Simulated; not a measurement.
# C₄H₃F₇: one molecule under many settings, part 2 of 2

Gaussian basis; the settings change from run to run.

## 9. PBE0-DH/def2-TZVPP

Set apart from the defaults: charge +1, multiplicity 2, atoms shaken by 0.15 Å.

The input, in.yaml:

```yaml
crystal:
  periodic: [false, false, false]
  atoms:
    - {symbol: F, position_ang: [-2.303613, 1.584198, -0.467623]}
    - {symbol: C, position_ang: [-1.399918, 0.520606, -0.715698]}
    - {symbol: C, position_ang: [-0.600589, 0.471335, 0.710131]}
    - {symbol: F, position_ang: [-1.615821, -0.081775, 1.556705]}
    - {symbol: F, position_ang: [-0.271087, 1.469567, 1.094036]}
    - {symbol: C, position_ang: [0.381780, -0.630275, 0.625289]}
    - {symbol: F, position_ang: [-0.142799, -1.745314, -0.534304]}
    - {symbol: F, position_ang: [0.651931, -1.391732, 1.589891]}
    - {symbol: C, position_ang: [1.675413, -0.548870, -0.215101]}
    - {symbol: F, position_ang: [1.326745, 0.525921, -1.478187]}
    - {symbol: F, position_ang: [2.420224, -1.121772, -0.370069]}
    - {symbol: H, position_ang: [-0.711277, 1.105040, -1.240027]}
    - {symbol: H, position_ang: [-2.108109, -0.271977, -0.907909]}
    - {symbol: H, position_ang: [2.149884, 0.660606, 0.224269]}
basis:
  gaussian: {orbitals: def2-TZVPP}
total_charge: 1
magnetization: {spin_polarized: true, initial_magnetization: 1}
hamiltonian: {xc: {name: PBE0-DH}}
output: {forces: true}
```

Launch:

```
dft run in.yaml --threads 4 --pin off --events-out ev --progress --plain --max-ram 66560MiB --backend cuda --devices 0, --max-vram 37GiB
```

Log:

```text
Functional definition: PBE0-DH
  name "PBE0-DH"
  cite "Brémond & Adamo, J. Chem. Phys. 135, 024106 (2011) doi:10.1063/1.3604569"
  cite "Perdew, Burke & Ernzerhof, Phys. Rev. Lett. 77, 3865 (1996) doi:10.1103/PhysRevLett.77.3865"
  parameter a = 1/2
  parameter c = 1/8
  exchange = (1 - a)*pbe_x + a*exact_x
  correlation = (1 - c)*pbe_c + c*(mp2_os + mp2_ss)
2497 factors; integrals over basis functions are off by at most 1.3e-3 eV
mean field evaluation 1: about -23157.8481 eV, gradient 5.4e1 eV
mean field evaluation 2: about -23158.1074 eV, gradient 5.4e1 eV
mean field evaluation 4: about -23166.2824 eV, gradient 1.8e1 eV
mean field evaluation 8: about -23167.5285 eV, gradient 1.0e0 eV
mean field evaluation 16: about -23167.5649 eV, gradient 4.1e-2 eV
mean field evaluation 32: about -23167.5650 eV, gradient 1.2e-4 eV
mean field -23167.56497845 eV, -851.3923094186 hartree, gradient 8.5e-6 eV, S^2 0.776547; 3 other end points of the search recorded, 0 dependent functions left out
11 core orbitals not correlated: weight in the atoms' cores, before any rotation towards them, 1.000 or more for the frozen orbitals, at most 0.000 for the correlated occupied ones
reference -23167.56499426 eV, -851.3923099996 hartree; 34, 33 occupied and 338, 339 virtual orbitals, 2497 factors
second order -78.50153108 eV of doubles, -0.00000000 eV of singles
the calculation of the forces begins
Total energy: -23177.37768565 eV, -851.7529197567 hartree
Atom 0 at    -2.303613     1.584198    -0.467623 Å, force     0.324283    -0.618395     0.404785 eV/Å
Atom 1 at    -1.399918     0.520606    -0.715698 Å, force    -1.507257     3.402967     3.593909 eV/Å
Atom 2 at    -0.600589     0.471335     0.710131 Å, force    -9.915912   -14.295889    -6.016791 eV/Å
Atom 3 at    -1.615821    -0.081775     1.556705 Å, force     1.837577     0.334320    -0.463337 eV/Å
Atom 4 at    -0.271087     1.469567     1.094036 Å, force     5.278272    14.041338     5.323266 eV/Å
Atom 5 at     0.381780    -0.630275     0.625289 Å, force     0.307594    -4.945298    -3.577856 eV/Å
Atom 6 at    -0.142799    -1.745314    -0.534304 Å, force     1.273291     2.828152     2.544211 eV/Å
Atom 7 at     0.651931    -1.391732     1.589891 Å, force    -0.046126    -0.273125     1.647309 eV/Å
Atom 8 at     1.675413    -0.548870    -0.215101 Å, force   -37.657081    34.960663     5.614364 eV/Å
Atom 9 at     1.326745     0.525921    -1.478187 Å, force     1.271695    -2.721121     3.180332 eV/Å
Atom 10 at     2.420224    -1.121772    -0.370069 Å, force    37.340897   -31.148463    -8.510118 eV/Å
Atom 11 at    -0.711277     1.105040    -1.240027 Å, force     1.010639    -0.767614    -2.643190 eV/Å
Atom 12 at    -2.108109    -0.271977    -0.907909 Å, force     1.235237    -0.752556    -0.696512 eV/Å
Atom 13 at     2.149884     0.660606     0.224269 Å, force    -0.753108    -0.044979    -0.400373 eV/Å
Dipole moment:     1.802874    -0.317966     0.013364 e Å
```

Run time: 53 s. Hardware: 1 × H100 (card shared with other runs) with 4 threads of AMD EPYC 7R13, shared host; peak host memory 3 GiB.

Largest force 51.690 eV/Å, ⟨S²⟩ 0.777.

## 10. PBE0/cc-pVDZ

This run has density fitting with cc-pVTZ-jkfit.

The input, in.yaml:

```yaml
crystal:
  periodic: [false, false, false]
  atoms:
    - {symbol: F, position_ang: [-2.407701, 1.553980, -0.412947]}
    - {symbol: C, position_ang: [-1.435367, 0.636619, -0.697604]}
    - {symbol: C, position_ang: [-0.722860, 0.277519, 0.592624]}
    - {symbol: F, position_ang: [-1.616023, -0.206233, 1.473939]}
    - {symbol: F, position_ang: [-0.162742, 1.382517, 1.143667]}
    - {symbol: C, position_ang: [0.401798, -0.775682, 0.438837]}
    - {symbol: F, position_ang: [-0.050896, -1.785815, -0.327396]}
    - {symbol: F, position_ang: [0.696002, -1.261852, 1.655062]}
    - {symbol: C, position_ang: [1.711919, -0.230859, -0.149592]}
    - {symbol: F, position_ang: [1.480208, 0.277065, -1.379815]}
    - {symbol: F, position_ang: [2.579053, -1.246050, -0.270071]}
    - {symbol: H, position_ang: [-0.732009, 1.066038, -1.411675]}
    - {symbol: H, position_ang: [-1.894109, -0.261965, -1.114911]}
    - {symbol: H, position_ang: [2.139825, 0.545518, 0.488880]}
basis:
  gaussian: {orbitals: cc-pVDZ, fitting: {mean_field: cc-pVTZ-jkfit}}
hamiltonian: {xc: {name: PBE0}}
output: {forces: true}
```

Launch:

```
dft run in.yaml --threads 4 --pin off --events-out ev --progress --plain --max-ram 66560MiB --backend cpu
```

Log:

```text
Functional definition: PBE0
  name "PBE0"
  cite "Adamo & Barone, J. Chem. Phys. 110, 6158 (1999) doi:10.1063/1.478522"
  cite "Perdew, Burke & Ernzerhof, Phys. Rev. Lett. 77, 3865 (1996) doi:10.1103/PhysRevLett.77.3865"
  parent pbe
  parameter a = 0.25
  parameter kappa = 0.804
  parameter beta = 0.06672455060314922
  exchange = (1 - a)*pbe_x(kappa = kappa, mu = beta*pi^2/3) + a*exact_x
  correlation = pbe_c(beta = beta)
959 factors; integrals over basis functions are off by at most 1.6e-1 eV
mean field evaluation 1: about -23189.8962 eV, gradient 4.5e1 eV
mean field evaluation 2: about -23188.5813 eV, gradient 5.4e1 eV
mean field evaluation 4: about -23192.8325 eV, gradient 1.8e0 eV
mean field evaluation 8: about -23192.8374 eV, gradient 3.8e-2 eV
mean field -23192.83736681 eV, -852.3210525605 hartree, gradient 7.8e-5 eV, S^2 0.000000; 0 other end points of the search recorded, 0 dependent functions left out
the calculation of the forces begins
reference -23192.83738420 eV, -852.3210531996 hartree; 45, 45 occupied and 124, 124 virtual orbitals, 959 factors
Total energy: -23192.83738420 eV, -852.3210531996 hartree
Atom 0 at    -2.407701     1.553980    -0.412947 Å, force    -0.107706     0.106467     0.066805 eV/Å
Atom 1 at    -1.435367     0.636619    -0.697604 Å, force    -0.006889     0.065327     0.240029 eV/Å
Atom 2 at    -0.722860     0.277519     0.592624 Å, force     0.121952    -0.188017    -0.278221 eV/Å
Atom 3 at    -1.616023    -0.206233     1.473939 Å, force    -0.142722    -0.086401     0.162211 eV/Å
Atom 4 at    -0.162742     1.382517     1.143667 Å, force     0.120242     0.205019     0.080759 eV/Å
Atom 5 at     0.401798    -0.775682     0.438837 Å, force     0.041640     0.399771    -0.083796 eV/Å
Atom 6 at    -0.050896    -1.785815    -0.327396 Å, force    -0.093229    -0.195553    -0.187946 eV/Å
Atom 7 at     0.696002    -1.261852     1.655062 Å, force     0.035244    -0.097761     0.239631 eV/Å
Atom 8 at     1.711919    -0.230859    -0.149592 Å, force    -0.218774    -0.122955     0.122724 eV/Å
Atom 9 at     1.480208     0.277065    -1.379815 Å, force    -0.089551     0.094475    -0.229661 eV/Å
Atom 10 at     2.579053    -1.246050    -0.270071 Å, force     0.102433    -0.169261    -0.019478 eV/Å
Atom 11 at    -0.732009     1.066038    -1.411675 Å, force     0.226662     0.060265    -0.179132 eV/Å
Atom 12 at    -1.894109    -0.261965    -1.114911 Å, force    -0.067204    -0.261950    -0.104596 eV/Å
Atom 13 at     2.139825     0.545518     0.488880 Å, force     0.077903     0.190574     0.170671 eV/Å
Dipole moment:     0.187683     0.072697    -0.206688 e Å
```

It took 2.4 s on 4 threads of AMD EPYC 7R13, shared host.

Largest force 0.411 eV/Å, dipole 1.39 D.

## 11. All runs side by side

| level | charge | multiplicity | geometry | functions | energy (eV) | time |
| --- | --- | --- | --- | --- | --- | --- |
| MP2/cc-pVTZ | 0 | 1 | shaken | 372 | -23179.218 | 5.5 s |
| r2SCAN/ANO-RCC-VTZP | 0 | 1 | relaxed | 372 | -23213.337 | 9.5 s |
| CCSDT/STO-3G | 0 | 1 | relaxed | 58 | -22803.333 | 41 s |
| wB97X-V/cc-pVTZ | 0 | 1 | shaken | 372 | -23204.145 | 13 s |
| B97M-V/cc-pVTZ-DK | 0 | 1 | relaxed | 372 | -23234.755 | 22 s |
| r2SCAN0/cc-pVDZ | 1 | 2 | relaxed | 169 | -23190.755 | 39 s |
| PBEsol/def2-TZVPD | 0 | 1 | relaxed | 455 | -23129.239 | 9 s |
| PBE0-DH/def2-TZVPP | 1 | 2 | shaken | 383 | -23177.378 | 53 s |
| PBE0/cc-pVDZ | 0 | 1 | relaxed | 169 | -23192.837 | 2.4 s |

## 12. What came out

What follows sums up all 2 parts.

| quantity | value |
| --- | --- |
| runs | 9 |
| quickest | PBE0/cc-pVDZ, 2.4 s |
| slowest | PBE0-DH/def2-TZVPP, 53 s |
| spread of total energies, same state and geometry | 431.4 eV |

What this shows: PBE0-DH/def2-TZVPP took 22 times as long as PBE0/cc-pVDZ. The jobs differ in tasks and options as well as level. Total energies at one charge and spin differ by 431 eV between levels, so only differences within one level mean anything. At the PBE0-D4/def2-TZVP geometry and in the same state, runs without warnings or point charges leave forces up to 0.41 eV/Å (PBE0/cc-pVDZ).
